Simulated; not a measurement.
**SiBr+ (triplet): PBE, r2SCAN, PBE0, B3LYP, wB97M-V, B2PLYP, RPA-PBE over vertical gaps between states, cc-pVTZ**

Aim: run SiBr+ (triplet) with these functionals over vertical gaps between states, and hold them against the top wave-function level at the same points.

Method: cc-pVTZ, all electrons in the functionals, frozen cores in the correlation of double hybrids and RPA; program: unnamed code, Gaussian basis.

The runs, in order: PBE, r2SCAN, PBE0, B3LYP, wB97M-V, B2PLYP, RPA-PBE, at charge 1, triplet; charge 1, singlet; charge 1, quintet.

16 further runs of the same task are left out: 2 for a known fault of the program, 6 that didn't finish, 8 set aside as unsound or not needed.

### Step 1. What is computed

The geometry is a PBE0/def2-TZVP stationary point (not a proven minimum). No spin-orbit coupling is included. The filled d shell of Br may be among the frozen orbitals whatever the setting's name suggests; the logs give the count.

2 atoms, charge 1, spin multiplicity 3.

Atoms are counted from 1 here; the program's logs count them from 0.

Bond lengths: Si1–Br2 2.144 Å.

No dispersion term is added; wB97M-V holds VV10 nonlocal correlation. B3LYP takes the VWN-RPA correlation.

The geometry shown and the zero of energy belong to the point charge 1, triplet. The yardstick, UCCSDT(Q), and other wave-function levels (R restricted, U unrestricted, valence and pair active spaces) come from earlier runs.

### Step 2. PBE, charge 1, triplet

Input file in.yaml:

```yaml
crystal:
  periodic: [false, false, false]
  atoms:
    - {symbol: Si, position_ang: [0.000000, 0.000000, 0.000000]}
    - {symbol: Br, position_ang: [0.000000, 0.000000, 2.143900]}
basis:
  gaussian: {orbitals: cc-pVTZ}
total_charge: 1
magnetization: {spin_polarized: true, initial_magnetization: 2}
hamiltonian: {xc: {name: PBE}}
output: {orbitals: {seedname: orbitals}}
```

Command:

```sh
dft run in.yaml --threads 1 --pin off --events-out ev --progress --plain --max-ram 2393MiB
```

The program printed:

```text
Functional definition: PBE
  name "PBE"
  cite "Perdew, Burke & Ernzerhof, Phys. Rev. Lett. 77, 3865 (1996) doi:10.1103/PhysRevLett.77.3865"
  parent pbe
  parameter kappa = 0.804
  parameter beta = 0.06672455060314922
  exchange = pbe_x(kappa = kappa, mu = beta*pi^2/3)
  correlation = pbe_c(beta = beta)
649 factors; their error is unknown
mean field evaluation 1: about -77895.6983 eV, gradient 2.3e1 eV
mean field evaluation 2: about -77856.7029 eV, gradient 7.1e1 eV
mean field evaluation 4: about -77898.7765 eV, gradient 9.6e0 eV
mean field evaluation 8: about -77899.3834 eV, gradient 5.7e-2 eV
mean field evaluation 16: about -77899.3095 eV, gradient 2.7e0 eV
mean field evaluation 32: about -77896.5973 eV, gradient 1.3e1 eV
mean field evaluation 64: about -77899.3508 eV, gradient 1.6e0 eV
mean field -77899.38345070 eV, -2862.7495397145 hartree, gradient 1.9e-5 eV, S^2 2.005429; 12 other end points of the search recorded, 0 dependent functions left out
reference -77899.38347938 eV, -2862.7495407685 hartree; 25, 23 occupied and 52, 54 virtual orbitals, 649 factors
Total energy: -77899.38347938 eV, -2862.7495407685 hartree
```

Run time: 12 s. Hardware: 1 thread of Arm Neoverse V1, shared host.

From the report: ⟨S²⟩ of the determinant 2.005 (pure triplet: 2.00).

### Step 3. PBE, charge 1, singlet

Edit in.yaml of step 2 so:

```diff
@@ -8,3 +8,2 @@
 total_charge: 1
-magnetization: {spin_polarized: true, initial_magnetization: 2}
 hamiltonian: {xc: {name: PBE}}
```

The command is unchanged.

The program printed:

```text
Functional definition: PBE
  name "PBE"
  cite "Perdew, Burke & Ernzerhof, Phys. Rev. Lett. 77, 3865 (1996) doi:10.1103/PhysRevLett.77.3865"
  parent pbe
  parameter kappa = 0.804
  parameter beta = 0.06672455060314922
  exchange = pbe_x(kappa = kappa, mu = beta*pi^2/3)
  correlation = pbe_c(beta = beta)
649 factors; their error is unknown
mean field evaluation 1: about -77899.0798 eV, gradient 3.3e1 eV
mean field evaluation 2: about -77837.4377 eV, gradient 1.3e2 eV
mean field evaluation 4: about -77902.3815 eV, gradient 1.1e1 eV
mean field evaluation 8: about -77902.7827 eV, gradient 8.3e-2 eV
mean field -77902.78272868 eV, -2862.8744608765 hartree, gradient 9.9e-6 eV, S^2 0.000000; 0 other end points of the search recorded, 0 dependent functions left out
reference -77902.78275423 eV, -2862.8744618154 hartree; 24, 24 occupied and 53, 53 virtual orbitals, 649 factors
Total energy: -77902.78275423 eV, -2862.8744618154 hartree
```

Run time: 1.1 s. Hardware: 1 thread of Arm Neoverse V1, shared host.

From charge 1, triplet: -78.4 kcal/mol.

### Step 4. PBE, charge 1, quintet

Edit in.yaml of step 3 so:

```diff
@@ -8,2 +8,3 @@
 total_charge: 1
+magnetization: {spin_polarized: true, initial_magnetization: 4}
 hamiltonian: {xc: {name: PBE}}
```

Launched as before.

The program printed:

```text
Functional definition: PBE
  name "PBE"
  cite "Perdew, Burke & Ernzerhof, Phys. Rev. Lett. 77, 3865 (1996) doi:10.1103/PhysRevLett.77.3865"
  parent pbe
  parameter kappa = 0.804
  parameter beta = 0.06672455060314922
  exchange = pbe_x(kappa = kappa, mu = beta*pi^2/3)
  correlation = pbe_c(beta = beta)
649 factors; their error is unknown
mean field evaluation 1: about -77894.0624 eV, gradient 1.3e1 eV
mean field evaluation 2: about -77894.2859 eV, gradient 1.3e1 eV
mean field evaluation 4: about -77895.3344 eV, gradient 7.7e-1 eV
mean field evaluation 8: about -77895.3130 eV, gradient 5.3e-3 eV
mean field evaluation 16: about -77895.3128 eV, gradient 1.6e-1 eV
mean field -77895.31297817 eV, -2862.5999526082 hartree, gradient 4.7e-5 eV, S^2 6.002743; 2 other end points of the search recorded, 0 dependent functions left out
reference -77895.31300861 eV, -2862.5999537269 hartree; 26, 22 occupied and 51, 55 virtual orbitals, 649 factors
Total energy: -77895.31300861 eV, -2862.5999537269 hartree
```

Run time: 2.8 s. Hardware: 1 thread of Arm Neoverse V1, shared host.

From the report: ⟨S²⟩ of the determinant 6.003 (pure quintet: 6.00).

From charge 1, triplet: +93.9 kcal/mol.

### Step 5. r2SCAN, charge 1, triplet

Input file in.yaml:

```yaml
crystal:
  periodic: [false, false, false]
  atoms:
    - {symbol: Si, position_ang: [0.000000, 0.000000, 0.000000]}
    - {symbol: Br, position_ang: [0.000000, 0.000000, 2.143900]}
basis:
  gaussian: {orbitals: cc-pVTZ}
total_charge: 1
magnetization: {spin_polarized: true, initial_magnetization: 2}
hamiltonian: {xc: {name: r2SCAN}}
output: {forces: true}
```

Launched as before.

The program printed (excerpt; [...] marks lines left out):

```text
Functional definition: r2SCAN
  name "r2SCAN"
  cite "Furness, Kaplan, Ning, Perdew & Sun, J. Phys. Chem. Lett. 11, 8208 (2020) doi:10.1021/acs.jpclett.0c02405"
  cite "Furness, Kaplan, Ning, Perdew & Sun, J. Phys. Chem. Lett. 11, 9248 (2020) doi:10.1021/acs.jpclett.0c03077"
  parent r2scan
[...]
649 factors; their error is unknown
[...]
mean field -77912.72190783 eV, -2863.2397189731 hartree, gradient 4.5e-5 eV, S^2 2.007674; 8 other end points of the search recorded, 0 dependent functions left out
[...]
reference -77912.72191824 eV, -2863.2397193557 hartree; 25, 23 occupied and 52, 54 virtual orbitals, 649 factors
Total energy: -77912.72191824 eV, -2863.2397193557 hartree
Atom 0 at     0.000000     0.000000     0.000000 Å, force     0.000000    -0.000000     0.041903 eV/Å
Atom 1 at     0.000000     0.000000     2.143900 Å, force    -0.000000     0.000000    -0.041903 eV/Å
Dipole moment:    -0.000000     0.000000    -0.965727 e Å
```

Wall time 30 s (1 thread of Arm Neoverse V1, shared host).

From the report: ⟨S²⟩ of the determinant 2.008 (pure triplet: 2.00).

### Step 6. r2SCAN, charge 1, singlet

Edit in.yaml of step 5 so:

```diff
@@ -8,3 +8,2 @@
 total_charge: 1
-magnetization: {spin_polarized: true, initial_magnetization: 2}
 hamiltonian: {xc: {name: r2SCAN}}
```

Same command.

The program printed (excerpt; [...] marks lines left out):

```text
Functional definition: r2SCAN
  name "r2SCAN"
  cite "Furness, Kaplan, Ning, Perdew & Sun, J. Phys. Chem. Lett. 11, 8208 (2020) doi:10.1021/acs.jpclett.0c02405"
  cite "Furness, Kaplan, Ning, Perdew & Sun, J. Phys. Chem. Lett. 11, 9248 (2020) doi:10.1021/acs.jpclett.0c03077"
  parent r2scan
[...]
649 factors; their error is unknown
[...]
mean field -77915.92549244 eV, -2863.3574485361 hartree, gradient 3.2e-5 eV, S^2 0.000000; 0 other end points of the search recorded, 0 dependent functions left out
[...]
reference -77915.92550017 eV, -2863.3574488202 hartree; 24, 24 occupied and 53, 53 virtual orbitals, 649 factors
Total energy: -77915.92550017 eV, -2863.3574488202 hartree
Atom 0 at     0.000000     0.000000     0.000000 Å, force     0.000000    -0.000000     0.472385 eV/Å
Atom 1 at     0.000000     0.000000     2.143900 Å, force     0.000000     0.000000    -0.472385 eV/Å
Dipole moment:    -0.000000    -0.000000    -0.930338 e Å
```

It took 3.1 s on 1 thread of Arm Neoverse V1, shared host.

From charge 1, triplet: -73.9 kcal/mol.

### Step 7. r2SCAN, charge 1, quintet

Edit in.yaml of step 6 so:

```diff
@@ -8,2 +8,3 @@
 total_charge: 1
+magnetization: {spin_polarized: true, initial_magnetization: 4}
 hamiltonian: {xc: {name: r2SCAN}}
```

Launched as before.

The program printed (excerpt; [...] marks lines left out):

```text
Functional definition: r2SCAN
  name "r2SCAN"
  cite "Furness, Kaplan, Ning, Perdew & Sun, J. Phys. Chem. Lett. 11, 8208 (2020) doi:10.1021/acs.jpclett.0c02405"
  cite "Furness, Kaplan, Ning, Perdew & Sun, J. Phys. Chem. Lett. 11, 9248 (2020) doi:10.1021/acs.jpclett.0c03077"
  parent r2scan
[...]
649 factors; their error is unknown
[...]
mean field -77908.90928926 eV, -2863.0996078249 hartree, gradient 1.4e-5 eV, S^2 6.005620; 1 other end points of the search recorded, 0 dependent functions left out
[...]
reference -77908.90929974 eV, -2863.0996082100 hartree; 26, 22 occupied and 51, 55 virtual orbitals, 649 factors
Total energy: -77908.90929974 eV, -2863.0996082100 hartree
Atom 0 at     0.000000     0.000000     0.000000 Å, force     0.000000    -0.000000    -3.690616 eV/Å
Atom 1 at     0.000000     0.000000     2.143900 Å, force    -0.000000     0.000000     3.690616 eV/Å
Dipole moment:    -0.000000     0.000000    -0.277432 e Å
```

It took 9.5 s on 1 thread of Arm Neoverse V1, shared host.

From the report: ⟨S²⟩ of the determinant 6.006 (pure quintet: 6.00).

From charge 1, triplet: +87.9 kcal/mol.

### Step 8. PBE0, charge 1, triplet

Input file in.yaml:

```yaml
crystal:
  periodic: [false, false, false]
  atoms:
    - {symbol: Si, position_ang: [0.000000, 0.000000, 0.000000]}
    - {symbol: Br, position_ang: [0.000000, 0.000000, 2.143900]}
basis:
  gaussian: {orbitals: cc-pVTZ}
total_charge: 1
magnetization: {spin_polarized: true, initial_magnetization: 2}
hamiltonian: {xc: {name: PBE0}}
output: {forces: true, orbitals: {seedname: orbitals}}
```

The command is unchanged.

The program printed (excerpt; [...] marks lines left out):

```text
Functional definition: PBE0
  name "PBE0"
  cite "Adamo & Barone, J. Chem. Phys. 110, 6158 (1999) doi:10.1063/1.478522"
  cite "Perdew, Burke & Ernzerhof, Phys. Rev. Lett. 77, 3865 (1996) doi:10.1103/PhysRevLett.77.3865"
  parent pbe
[...]
491 factors; integrals over basis functions are off by at most 8.6e-4 eV
[...]
mean field -77902.42974990 eV, -2862.8614891454 hartree, gradient 5.4e-5 eV, S^2 2.006912; 3 other end points of the search recorded, 0 dependent functions left out
[...]
reference -77902.42977145 eV, -2862.8614899375 hartree; 25, 23 occupied and 52, 54 virtual orbitals, 491 factors
Total energy: -77902.42977145 eV, -2862.8614899375 hartree
Atom 0 at     0.000000     0.000000     0.000000 Å, force    -0.000000    -0.000000    -0.108045 eV/Å
Atom 1 at     0.000000     0.000000     2.143900 Å, force    -0.000000     0.000000     0.108045 eV/Å
Dipole moment:     0.000000     0.000000    -0.952548 e Å
```

Wall time 8 s (1 thread of Arm Neoverse V1, shared host).

From the report: ⟨S²⟩ of the determinant 2.007 (pure triplet: 2.00).

The fields below are evaluated on a grid from the run's orbitals.

Frontier orbitals at PBE0/cc-pVTZ (alpha spin), with the share of their density that lies nearest to each atom:

| orbital | energy (eV) | lies on |
| --- | --- | --- |
| HOMO | -12.30 | Si1 82 %; Br2 18 % |
| LUMO | -10.11 | Si1 85 %; Br2 15 % |

ELF in a plane through or near 2 of the atoms.

Ten even steps from '0' (0.00) to '9' (0.91):
```
0000000000000000000000000000
0000000121100000000000000000
0000013554320001223321000000
0000146887542113556643100000
0001257998752124677764200000
0002368999874346889986310000
0002479998766567899997521000
0002478731125777544688521000
0002466326522774344357631000
0002355168861773576547631000
0002355167861773675547631000
0002366327622774355357631000
0002478732225777544688521000
0002479997666567889997521000
0002369999874346889986310000
0001257998752124677764200000
0000146887542113556643100000
0000013454320001223221000000
0000000111100000000000000000
0000000000000000000000000000
```
The map spans 7.3 Å across and 5.2 Å up, centred on the molecule. Atoms in the plane (x, y in Å): Si1 (-1.1, 0.0), Br2 (1.1, 0.0).

log10 of the density (e/Å³) in the same plane.

Values, 10 rows by 14 columns:
```
-4.0 -3.8 -3.4 -3.0 -2.8 -2.8 -2.8 -2.9 -2.9 -2.9 -3.1 -3.5 -3.9 -4.0
-3.9 -3.2 -2.8 -2.3 -2.0 -1.9 -2.0 -2.0 -1.9 -1.9 -2.1 -2.6 -3.1 -3.9
-3.6 -2.8 -2.3 -1.7 -1.3 -1.3 -1.4 -1.4 -1.1 -1.1 -1.4 -2.0 -2.6 -3.5
-3.4 -2.5 -1.8 -1.0 -0.6 -0.6 -0.7 -0.6 -0.2 -0.2 -0.5 -1.3 -2.1 -3.1
-3.2 -2.2 -1.5 -0.7  0.2  0.8 -0.2 -0.1  0.9  1.3  0.1 -0.9 -1.7 -2.9
-3.2 -2.2 -1.5 -0.7  0.8  1.6  0.0  0.0  1.6  2.2  0.3 -0.8 -1.6 -2.8
-3.3 -2.3 -1.6 -0.8 -0.4 -0.3 -0.4 -0.3  0.1  0.3 -0.2 -1.1 -1.8 -2.9
-3.5 -2.6 -2.0 -1.3 -0.9 -0.9 -1.0 -0.9 -0.7 -0.6 -0.9 -1.7 -2.3 -3.3
-3.7 -3.0 -2.5 -1.9 -1.5 -1.5 -1.6 -1.6 -1.4 -1.4 -1.6 -2.2 -2.8 -3.6
-4.0 -3.5 -3.1 -2.6 -2.4 -2.4 -2.4 -2.5 -2.4 -2.4 -2.6 -3.0 -3.5 -4.0
```
The map spans 7.3 Å across and 5.2 Å up, centred on the molecule. Atoms in the plane (x, y in Å): Si1 (-1.1, 0.0), Br2 (1.1, 0.0).

On the surface of density 0.002 e/bohr³ the electrostatic potential runs from 4.96 V near Br2 to 8.80 V near Si1.

The spin density lies nearest to Si1 79 %; Br2 21 %.

### Step 9. PBE0, charge 1, singlet

Edit in.yaml of step 8 so:

```diff
@@ -8,3 +8,2 @@
 total_charge: 1
-magnetization: {spin_polarized: true, initial_magnetization: 2}
 hamiltonian: {xc: {name: PBE0}}
```

Same command.

The program printed (excerpt; [...] marks lines left out):

```text
Functional definition: PBE0
  name "PBE0"
  cite "Adamo & Barone, J. Chem. Phys. 110, 6158 (1999) doi:10.1063/1.478522"
  cite "Perdew, Burke & Ernzerhof, Phys. Rev. Lett. 77, 3865 (1996) doi:10.1103/PhysRevLett.77.3865"
  parent pbe
[...]
491 factors; integrals over basis functions are off by at most 8.6e-4 eV
[...]
mean field -77905.75289967 eV, -2862.9836126468 hartree, gradient 2.3e-5 eV, S^2 0.000000; 0 other end points of the search recorded, 0 dependent functions left out
[...]
reference -77905.75291898 eV, -2862.9836133564 hartree; 24, 24 occupied and 53, 53 virtual orbitals, 491 factors
Total energy: -77905.75291898 eV, -2862.9836133564 hartree
Atom 0 at     0.000000     0.000000     0.000000 Å, force     0.000000     0.000000     0.593787 eV/Å
Atom 1 at     0.000000     0.000000     2.143900 Å, force    -0.000000    -0.000000    -0.593787 eV/Å
Dipole moment:    -0.000000    -0.000000    -0.966298 e Å
```

Wall time 2.2 s (1 thread of Arm Neoverse V1, shared host).

From charge 1, triplet: -76.6 kcal/mol.

### Step 10. PBE0, charge 1, quintet

Edit in.yaml of step 9 so:

```diff
@@ -8,2 +8,3 @@
 total_charge: 1
+magnetization: {spin_polarized: true, initial_magnetization: 4}
 hamiltonian: {xc: {name: PBE0}}
```

Same command.

The program printed (excerpt; [...] marks lines left out):

```text
Functional definition: PBE0
  name "PBE0"
  cite "Adamo & Barone, J. Chem. Phys. 110, 6158 (1999) doi:10.1063/1.478522"
  cite "Perdew, Burke & Ernzerhof, Phys. Rev. Lett. 77, 3865 (1996) doi:10.1103/PhysRevLett.77.3865"
  parent pbe
[...]
491 factors; integrals over basis functions are off by at most 8.6e-4 eV
[...]
mean field -77898.54973079 eV, -2862.7189010730 hartree, gradient 1.0e-5 eV, S^2 6.003887; 0 other end points of the search recorded, 0 dependent functions left out
[...]
reference -77898.54975362 eV, -2862.7189019119 hartree; 26, 22 occupied and 51, 55 virtual orbitals, 491 factors
Total energy: -77898.54975362 eV, -2862.7189019119 hartree
Atom 0 at     0.000000     0.000000     0.000000 Å, force    -0.000000    -0.000000    -3.636453 eV/Å
Atom 1 at     0.000000     0.000000     2.143900 Å, force     0.000000     0.000000     3.636453 eV/Å
Dipole moment:    -0.000000     0.000000    -0.255080 e Å
```

Wall time 3.7 s (1 thread of Arm Neoverse V1, shared host).

From the report: ⟨S²⟩ of the determinant 6.004 (pure quintet: 6.00).

From charge 1, triplet: +89.5 kcal/mol.

The fields below are evaluated on a grid from the run's orbitals.

Frontier orbitals at PBE0/cc-pVTZ (alpha spin), with the share of their density that lies nearest to each atom:

| orbital | energy (eV) | lies on |
| --- | --- | --- |
| HOMO-1 | -12.12 | Si1 89 %; Br2 11 % |
| HOMO | -11.87 | Si1 88 %; Br2 12 % |
| LUMO | -6.79 | Si1 72 %; Br2 28 % |

ELF in a plane through or near 2 of the atoms.

Ten even steps from ' ' (0.00) to '@' (0.91):
```
                                                        
            ..::::::::..                                
          ..--==++**==--..      ..::------..            
        ..::++##%%%%##**::    ::==++####**==::          
        ..--**%%%%@@%%**--....--**##%%%%##++--..        
      ....==##@@@@@@%%##++::--**%%@@@@@@@@##++::..      
      ..::==##%%@@%%####++==**%%@@@@@@@@@@%%**--::      
      ....==****--....::==**%%%%++====##@@@@##==::      
        ..::--..::**++::..##%%++--====--**%%##==::      
        ..::::..**%%%%**..##%%==++##**==++%%##==--      
        ..::::..**##%%**..##%%==**##++++==%%##==--      
        ..::--::::##**::..##%%++--++++--**%%##==::      
      ....==**++--::::::==**####++====**@@@@##==::      
      ..::==##%%%%####**++==**%%@@@@@@@@@@%%**--::      
      ....==##@@@@@@%%##++::--**%%@@@@@@@@##++::..      
        ..--**%%@@@@%%**--....--**##%%%%##++--..        
        ..::++##%%%%##**::    ::==++####**==::          
          ..--==++++==--..      ..::----::..            
            ..::::::::..                                
                                                        
```
The map spans 7.3 Å across and 5.2 Å up, centred on the molecule. Atoms in the plane (x, y in Å): Si1 (-1.1, 0.0), Br2 (1.1, 0.0).

log10 of the density (e/Å³) in the same plane.

Ten even steps from ' ' (-4.0) to '@' (2.2):
```
      ........::::::::::::..................            
    ......::::::::::::::::::::::::::::::::......        
    ....::::------------------------------::::....      
  ....::::------==========------========----::::::..    
  ....::::----============================----::::..    
  ..::::----====++++++++======++++++++++====----::....  
  ..::----====++++++++++++++++++********++++==----::..  
....::----==++++++****++++++**************++====--::....
....::----==++++**%%####********##%%%%##**++++==--::....
....::----==++++##@@%%%%******##%%@@@@%%****++==--::::..
....::----==++++##@@@@%%******##@@@@@@%%****++==--::::..
....::----==++++**######********##%%%%##**++++==--::....
....::----==++++++****++++++**************++====--::....
  ..::----====++++++++++++++++++********++++==----::..  
  ..::::----====++++++++======++++++++++====----::....  
  ....::::----============================----::::..    
  ....::::------==========----==========----::::::..    
    ....::::------------------------------::::....      
    ......::::::::::::::::::::::::::::::::......        
      ........::::::::::::..................            
```
The map spans 7.3 Å across and 5.2 Å up, centred on the molecule. Atoms in the plane (x, y in Å): Si1 (-1.1, 0.0), Br2 (1.1, 0.0).

On the surface of density 0.002 e/bohr³ the electrostatic potential runs from 5.20 V near Si1 to 7.76 V near Br2.

The spin density lies nearest to Si1 67 %; Br2 33 %.

### Step 11. B3LYP, charge 1, triplet

Input file in.yaml:

```yaml
crystal:
  periodic: [false, false, false]
  atoms:
    - {symbol: Si, position_ang: [0.000000, 0.000000, 0.000000]}
    - {symbol: Br, position_ang: [0.000000, 0.000000, 2.143900]}
basis:
  gaussian: {orbitals: cc-pVTZ}
total_charge: 1
magnetization: {spin_polarized: true, initial_magnetization: 2}
hamiltonian: {xc: {name: B3LYP}}
```

Same command.

The program printed (excerpt; [...] marks lines left out):

```text
Functional definition: B3LYP
  name "B3LYP"
  cite "Stephens, Devlin, Chabalowski & Frisch, J. Phys. Chem. 98, 11623 (1994) doi:10.1021/j100096a001"
  cite "Becke, Phys. Rev. A 38, 3098 (1988) doi:10.1103/PhysRevA.38.3098"
  cite "Lee, Yang & Parr, Phys. Rev. B 37, 785 (1988) doi:10.1103/PhysRevB.37.785"
  cite "Vosko, Wilk & Nusair, Can. J. Phys. 58, 1200 (1980) doi:10.1139/p80-159"
[...]
491 factors; integrals over basis functions are off by at most 8.6e-4 eV
[...]
mean field -77915.02381454 eV, -2863.3243124843 hartree, gradient 1.8e-5 eV, S^2 2.004953; 4 other end points of the search recorded, 0 dependent functions left out
reference -77915.02399403 eV, -2863.3243190803 hartree; 25, 23 occupied and 52, 54 virtual orbitals, 491 factors
Total energy: -77915.02399403 eV, -2863.3243190803 hartree
```

Run time: 7 s. Hardware: 1 thread of Arm Neoverse V1, shared host.

From the report: ⟨S²⟩ of the determinant 2.005 (pure triplet: 2.00).

### Step 12. B3LYP, charge 1, singlet

Edit in.yaml of step 11 so:

```diff
@@ -8,3 +8,2 @@
 total_charge: 1
-magnetization: {spin_polarized: true, initial_magnetization: 2}
 hamiltonian: {xc: {name: B3LYP}}
```

Same command.

The program printed:

```text
Functional definition: B3LYP
  name "B3LYP"
  cite "Stephens, Devlin, Chabalowski & Frisch, J. Phys. Chem. 98, 11623 (1994) doi:10.1021/j100096a001"
  cite "Becke, Phys. Rev. A 38, 3098 (1988) doi:10.1103/PhysRevA.38.3098"
  cite "Lee, Yang & Parr, Phys. Rev. B 37, 785 (1988) doi:10.1103/PhysRevB.37.785"
  cite "Vosko, Wilk & Nusair, Can. J. Phys. 58, 1200 (1980) doi:10.1139/p80-159"
  parameter a0 = 0.2
  parameter ax = 0.72
  parameter ac = 0.81
  exchange = (1 - a0 - ax)*slater_x + ax*b88_x + a0*exact_x
  correlation = (1 - ac)*vwn_rpa_c + ac*lyp_c
688 factors; their error is unknown
mean field evaluation 1: about -77914.9447 eV, gradient 3.2e1 eV
mean field evaluation 2: about -77885.9801 eV, gradient 1.0e2 eV
mean field evaluation 4: about -77918.2335 eV, gradient 5.5e0 eV
mean field evaluation 8: about -77918.5362 eV, gradient 1.7e-1 eV
mean field -77918.53617297 eV, -2863.4533892758 hartree, gradient 3.3e-5 eV, S^2 0.000000; 0 other end points of the search recorded, 0 dependent functions left out
reference -77918.53634748 eV, -2863.4533956889 hartree; 24, 24 occupied and 53, 53 virtual orbitals, 688 factors
Total energy: -77918.53634748 eV, -2863.4533956889 hartree
```

Wall time 1.4 s (1 thread of Arm Neoverse V1, shared host).

From charge 1, triplet: -81.0 kcal/mol.

[end of part 1 of 2]
